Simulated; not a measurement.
# AgCl: what changed settings do, part 2 of 2

The task: vary one input for AgCl at random, run each variation, and where one fails, undo its changes one group at a time.

DFT PBE, scalar-relativistic, plane waves, PAW for the reference; the trials change it, as their inputs show.

These settings were drawn at random to show what each does; none of the numbers is a converged property of the crystal.

The input of step 2, to which the differences refer:

```yaml
crystal:
  lattice:
    - [0.0, 2.7726629968, 2.7726629968]
    - [2.7726629968, 0.0, 2.7726629968]
    - [2.7726629968, 2.7726629968, 0.0]
  atoms:
    - { symbol: Ag, position: [0.0, 0.0, 0.0] }
    - { symbol: Cl, position: [0.5, 0.5, 0.5] }
basis:
  ecutwfc: 420
kpoints:
  mp_grid: { grid: [4, 4, 4] }
hamiltonian:
  xc: pbe
scf:
  occupations: { method: gaussian, width: 0.1 }
output:
  forces: true
  stress: true
  eigenvalues: true
```

## 11. Trial 6

input.yaml

```yaml
crystal:
  lattice:
    - [0.0, 2.6539757539, 2.6539757539]
    - [2.6539757539, 0.0, 2.6539757539]
    - [2.6539757539, 2.6539757539, 0.0]
  atoms:
    - { symbol: Ag, position: [0.0, 0.0, 0.0] }
    - { symbol: Cl, position: [0.5, 0.5, 0.5] }
basis:
  ecutwfc: 350
kpoints:
  mp_grid: { grid: [2, 2, 2] }
hamiltonian:
  xc: r2scanh
scf:
  occupations: { method: gaussian, width: 0.1 }
  max_iter: 30
  convergence: { dr2_threshold: "1e-7 eV" }
output:
  forces: true
  stress: true
  eigenvalues: true
accuracy: medium
```

Run with:

```sh
> dft run input.yaml --threads 1 --pin off --max-ram 1331MiB --backend cpu --events-out ev --progress --plain --runs-dir out
```

Output:

```text
Warning: basis.ecutwfc = 350 eV is below the records' recommended 500 eV, and the density's cutoff is lower with it unless basis.ecutrho_ratio is high enough to keep the records' density cutoff: compare with a run at a higher cutoff
Warning: output.stress: scf.convergence.dr2_threshold = 1e-7 eV (the SCF's general default) is looser than the 2e-10 eV advised for a printed stress (1e-10 eV for each atom of the cell: 2). What an SCF threshold leaves in a stress goes as its square root, and in the free energy as the threshold itself, and one threshold admits the most on a small cell: of the crystals measured, under no hybrid functional and no lock of the moments, on runs that ended without the residual-converged pass, on stresses that held no estimate of that error, the worst erred by over 100 MPa in a component at 1e-7 eV an atom and by under 5 at 1e-10. Set scf.convergence.dr2_threshold to 2e-10 eV or tighter. The threshold is an SCF's pass mark: one that does not reach it within its budget of iterations ends unconverged, or closes short of it on a stop that the run arms, and scf.convergence.dr2_threshold's page says what that costs each kind of run
Warning: output.stress: scf.exx.energy_threshold = 1e-6 eV is looser than the 2e-8 eV advised for a stress under a hybrid functional (1e-8 eV for each atom of the cell: 2). Every SCF of the exchange loop can meet its threshold on dr2 while the loop round them stops early: no threshold on dr2 bounds what that leaves in the stress. Set scf.exx.energy_threshold to 2e-8 eV or tighter. The threshold is the loop's pass mark: a loop that does not reach it within its budget of cycles ends unconverged, and scf.exx.energy_threshold's page has the law
Warning: RAYON_NUM_THREADS=1 ignored (pool sized by the plan → 1); use --threads N
Engine: dft, x86_64-unknown-linux-gnu
Pseudopotentials: kind: paw
Pseudopotential: Ag, paw, valence charge 19, recommended cutoff 500 eV (meta_gga), Ag.paw
Pseudopotential: Cl, paw, valence charge 7, recommended cutoff 500 eV (meta_gga), Cl.paw
Functional definition: r2SCANh
  parameter a = 0.1
  parameter k0 = 0.174
  parameter k1 = 0.065
  parameter a1 = 4.9479
  exchange = (1 - a)*r2scan_x(k0 = k0, k1 = k1, a1 = a1) + a*exact_x
  correlation = r2scan_c
Crystal: 2 atoms, lattice volume = 37.387 Å³
Basis set: ecut = 350 eV, 537 PW (Γ), exchange–correlation on 96×96×96 points (64 copies of the dense FFT grid, shifted against one another)
Bands: 17, of which v1, the nominal top of the filled ones, is band 13 counted from 1 (12 counted from 0)
Symmetry: 48 space group operations
Space group: Fm-3m (ITA 225), of the structure as read, at distance tolerance 3.3e-5 Å
k-points: 3 of 8
Non-local potential: Ag, projectors of the file, l = 0: 3, l = 1: 2, l = 2: 2, l = 3: 1
Non-local potential: Cl, projectors of the file, l = 0: 2, l = 1: 2, l = 2: 2
PAW form: soft (Blöchl's): semilocal exchange-correlation on the pseudo side does not see the compensation charge
PAW frozen core: Ag, regenerated for the run's functional, and the local potential with it (the file was generated under x = pbe(κ = 0.804, μ = 0.2195149727645171), c = pbe(β = 0.06672455060314922))
PAW frozen core: Cl, regenerated for the run's functional, and the local potential with it (the file was generated under x = pbe(κ = 0.804, μ = 0.2195149727645171), c = pbe(β = 0.06672455060314922))
PAW one-centre angular grid: Ag, 590 points (default); XC on 160 Gauss nodes
PAW one-centre angular grid: Cl, 302 points (default); XC on 160 Gauss nodes
Initial density: superposition of atomic densities (neutral atoms: chi_scale 0, normalization atom), corrected by the library's trained network
Initial wavefunctions: pseudopotential atomic-orbital guess
Functional: x = r2scan, c = r2scan; τ floored in thin density (d = 2e-4 eV/Å³), warm-up for x = 0.9 r2scan + 0.1 exact, c = r2scan; τ floored in thin density (d = 2e-4 eV/Å³)
SCF iter   1: F=—  HF=-8687.745766 eV  |F-HF|=—  |Δ(HF+E_count)|=         —  Δρ=1.59e-2  dr2=9.68e-2  dr2_τ=1.52e-2  ethr=1.77e-3  ⟨swp⟩=8.3  Hψ=212  notcnv=0
preconditioner: auto → none  [insulator: Δε(μ)=1.546 eV  Ē_g=12.449 eV  σ=0.100 eV  W_gap=1.00  n_scr=14 (ndim 8)  ℏωp=25.8 eV  f_vac=0.012  D(μ)=0.00/eV (n_scr^D=0)]
iter 2 solved again at ethr=2.40e-5 eV; its pass at ethr=3.72e-4 eV (dr2=6.23e-3 eV) is discarded
SCF iter   2: F=—  HF=-8687.737278 eV  |F-HF|=—  |Δ(HF+E_count)|=   8.49e-3  Δρ=6.04e-3  dr2=6.21e-3  dr2_τ=2.33e-3  ethr=2.40e-5  ⟨swp⟩=2.0  Hψ=212  notcnv=0
SCF iter   3: F=—  HF=-8687.739231 eV  |F-HF|=—  |Δ(HF+E_count)|=   1.95e-3  Δρ=2.51e-3  dr2=1.32e-3  dr2_τ=9.39e-5  ethr=2.39e-5  ⟨swp⟩=3.0  Hψ=97  notcnv=0
SCF iter   4: F=—  HF=-8687.739485 eV  |F-HF|=—  |Δ(HF+E_count)|=   2.54e-4  Δρ=8.58e-4  dr2=2.04e-4  dr2_τ=3.32e-5  ethr=5.07e-6  ⟨swp⟩=3.0  Hψ=106  notcnv=0
SCF iter   5: F=-8687.739437 eV  HF=-8687.739437 eV  |F-HF|=2.93e-7  |Δ(HF+E_count)|=   4.76e-5  Δρ=5.39e-5  dr2=6.84e-7  dr2_τ=8.63e-8  ethr=7.84e-7  ⟨swp⟩=3.0  Hψ=104  notcnv=0
SCF 1 stopped early in 5 iterations: F = -8687.739437 eV  dr2 = 6.84e-7
Initial density: handed on by an earlier stage of this run
Initial wavefunctions: those handed on with the density
Functional: x = 0.9 r2scan + 0.1 exact, c = r2scan; τ floored in thin density (d = 2e-4 eV/Å³)
Frozen-core exchange: fock
SCF iter   1: F=—  HF=-8687.537329 eV  |F-HF|=—  |Δ(HF+E_count)|=         —  Δρ=2.15e-3  dr2=1.95e-3  dr2_τ=8.27e-5  ethr=2.63e-8  ⟨swp⟩=8.3  Hψ=245  notcnv=0
preconditioner: auto → none  [insulator: Δε(μ)=2.350 eV  Ē_g=13.401 eV  σ=0.100 eV  W_gap=1.00  n_scr=14 (ndim 8)  ℏωp=25.8 eV  f_vac=0.029  D(μ)=0.00/eV (n_scr^D=0)]
SCF iter   2: F=—  HF=-8687.536844 eV  |F-HF|=—  |Δ(HF+E_count)|=   4.84e-4  Δρ=5.92e-4  dr2=7.66e-5  dr2_τ=2.72e-5  ethr=2.63e-8  ⟨swp⟩=4.7  Hψ=168  notcnv=0
SCF iter   3: F=—  HF=-8687.537020 eV  |F-HF|=—  |Δ(HF+E_count)|=   1.76e-4  Δρ=1.93e-4  dr2=6.86e-6  dr2_τ=1.44e-6  ethr=2.63e-8  ⟨swp⟩=4.7  Hψ=143  notcnv=0
SCF iter   4: F=—  HF=-8687.537019 eV  |F-HF|=—  |Δ(HF+E_count)|=   1.42e-6  Δρ=9.69e-5  dr2=1.47e-6  dr2_τ=3.92e-7  ethr=2.52e-8  ⟨swp⟩=2.0  Hψ=90  notcnv=0
SCF iter   5: F=-8687.537019 eV  HF=-8687.537019 eV  |F-HF|=1.00e-9  |Δ(HF+E_count)|=   1.98e-7  Δρ=6.34e-6  dr2=8.55e-8  dr2_τ=1.54e-9  ethr=4.42e-9  ⟨swp⟩=3.3  Hψ=101  notcnv=0
SCF 2 converged in 5 iterations: F = -8687.537019 eV  dr2 = 8.55e-8
hybrid outer 1: dexx = +2.400e-4 eV, tail = 3.52e-7 eV
Frozen-core exchange: fock
SCF iter   1: F=—  HF=-8687.537027 eV  |F-HF|=—  |Δ(HF+E_count)|=         —  Δρ=3.08e-5  dr2=3.00e-7  dr2_τ=1.14e-8  ethr=6.77e-9  ⟨swp⟩=5.0  Hψ=141  notcnv=0
preconditioner: auto → none  [insulator: Δε(μ)=2.332 eV  Ē_g=13.379 eV  σ=0.100 eV  W_gap=1.00  n_scr=14 (ndim 8)  ℏωp=25.8 eV  f_vac=0.029  D(μ)=0.00/eV (n_scr^D=0)]
SCF iter   2: F=-8687.537027 eV  HF=-8687.537027 eV  |F-HF|=4.62e-10  |Δ(HF+E_count)|=   9.39e-8  Δρ=2.94e-6  dr2=1.42e-9  dr2_τ=2.08e-10  ethr=1.15e-9  ⟨swp⟩=3.0  Hψ=107  notcnv=0
SCF 3 converged in 2 iterations: F = -8687.537027 eV  dr2 = 1.42e-9
  Residual-converged pass: ⟨swp⟩=3.0  Hψ=107  notcnv=0  max |occ|·‖R‖ = 2.4e-6 eV (tolerance 2.4e-6 eV)  dr2=1.36e-9  dr2_τ=2.03e-10  dr2_onsite=1.32e-10  max |Δocc| = 3.1e-68
hybrid outer 2: dexx = +5.698e-9 eV, tail = 3.54e-9 eV, Δε = 5.74e-4 eV (about 5.97e-5 eV left of the loop's levels)
hybrid SCF converged: 2 outer / 7 inner (+5 warm-up), last move |dexx| = 5.70e-9 eV, tail = 3.54e-9 eV
Stability not checked: this state was not tested for a lower state beside it, because the functional holds exact exchange (a hybrid, or Hartree-Fock), whose exchange loop this test does not read (fock_operator; see scf.lower_state_search)
Free energy (F): -8687.537027 eV
Frozen-core exchange: fock
Harris-Foulkes:  -8687.537027 eV  (|F-HF|=4.62e-10)
Internal energy: -8687.537027 eV  (E = F + TS)
E sigma→0 (E₀):  -8687.537027 eV
Fermi energy:    11.002952 eV
--- Per-component energies (eV) ---
  E_band       = -355.429087
  E_kinetic    = 696.291494
  E_local      = -3019.414585  (includes V_loc(G=0)·N_el)
  E_nonlocal   = 115.757542
  E_hartree    = 1340.078279
  E_xc         = -256.590061
  E_vxc        = -358.239999  (∫ρ·V_xc dr)
  E_exx        = -42.842401  (= α·E_x^exact, valence–valence)
  E_paw        = -4577.008085  (= ΣΔE_a)
  E_vpaw       = -406.294990  (= ΣTr[D̂ρ^β])
  E_aug_tail   = 0.000738  (compensation charges beyond the density's cutoff)
  E_vtau       = 21.998822  (kinetic-family band-sum trace: ∫τ·v_τ [+ j·A + Jᵃ·Aᵃ] dr)
  E_ewald      = -2942.978029
  E_core_change = -0.831918  (= ΣΔE_core)
  E_smearing   = -0.000000  (= −TS)
  E_closure    = -0.000000  (closes the sum)
  Σ components = -8687.537027   (vs F -8687.537027, Δ=0.00e0)
--- Forces (eV/Å), atoms counted from 1 ---
  atom   1  Ag    -0.00000000    -0.00000000     0.00000000
  atom   2  Cl     0.00000000    -0.00000000    -0.00000000
  max |Σ_I F_I| component: 2.35e-24 eV/Å
--- Stress (GPa, compression-positive) ---
       17.322302      -0.000000       0.000000
       -0.000000      17.322302      -0.000000
        0.000000      -0.000000      17.322302
  P = ⅓ Tr σ = 17.3223 GPa (173.223 kbar)
--- Band table (eV) ---
  k-point 0: bands = ["-84.1478", "-46.4438", "-46.4438", "-46.4438", "-7.1504", "6.4637", "6.4637", "6.4637", "6.5178", "6.5178", "6.9756", "6.9756", "6.9756", "12.1644", "21.8080", "21.8080", "21.8080"]
  k-point 1: bands = ["-84.1471", "-46.4481", "-46.4437", "-46.4437", "-6.4695", "3.2666", "4.4489", "4.4489", "6.9627", "6.9627", "7.4541", "9.8326", "9.8326", "14.8964", "18.5922", "18.5922", "18.8800"]
  k-point 2: bands = ["-84.1468", "-46.4473", "-46.4457", "-46.4457", "-6.4807", "4.3901", "6.0191", "6.0191", "6.0205", "6.7647", "7.1160", "7.1160", "7.3640", "13.3670", "18.6816", "20.5184", "23.9093"]
```

It took 15 s on 1 thread of an x86-64 CPU, shared host; peak memory 0.4 GiB.

The run converges in 12 SCF iterations on 3 irreducible k-points: pressure 17.32 GPa, gap between the k-points 2.33 eV. It warns that the cutoff lies under the recommended one; that the typed SCF threshold is loose for the stress.

## 12. Results

This closing draws on all 2 parts.

| trial | keys drawn | first outcome | set back | last run, energy against the reference (per atom) | its CPU time |
| --- | --- | --- | --- | --- | --- |
| 1 | the band count, the structure, the SCF limits, the k-points, the outputs asked, the functional | converged | none | n/a | 19 s |
| 2 | the charge, the k-points, the occupations, the grid and accuracy keys | refused | the grid and accuracy keys, the k-points | n/a | 2.4 s |
| 3 | the Hubbard term, the structure, the wavefunction cutoff, the k-points, the occupations | converged | none | n/a | 2.2 s |
| 4 | the k-points | converged | none | 1.02 eV | 1.2 s |
| 5 | the band count, the wavefunction cutoff, the outputs asked | refused | the band count | 0.00 meV | 1.6 s |
| 6 | the structure, the wavefunction cutoff, the SCF limits, the k-points, the functional, the grid and accuracy keys | converged | none | n/a | 8.7 s |

Of the 6 drawn inputs in this table 4 converged at once. Energies (at zero smearing) are compared only where functional, U, dispersion, potentials, charge, fields and number of atoms are the reference's. Settings here are deliberately varied, not converged.
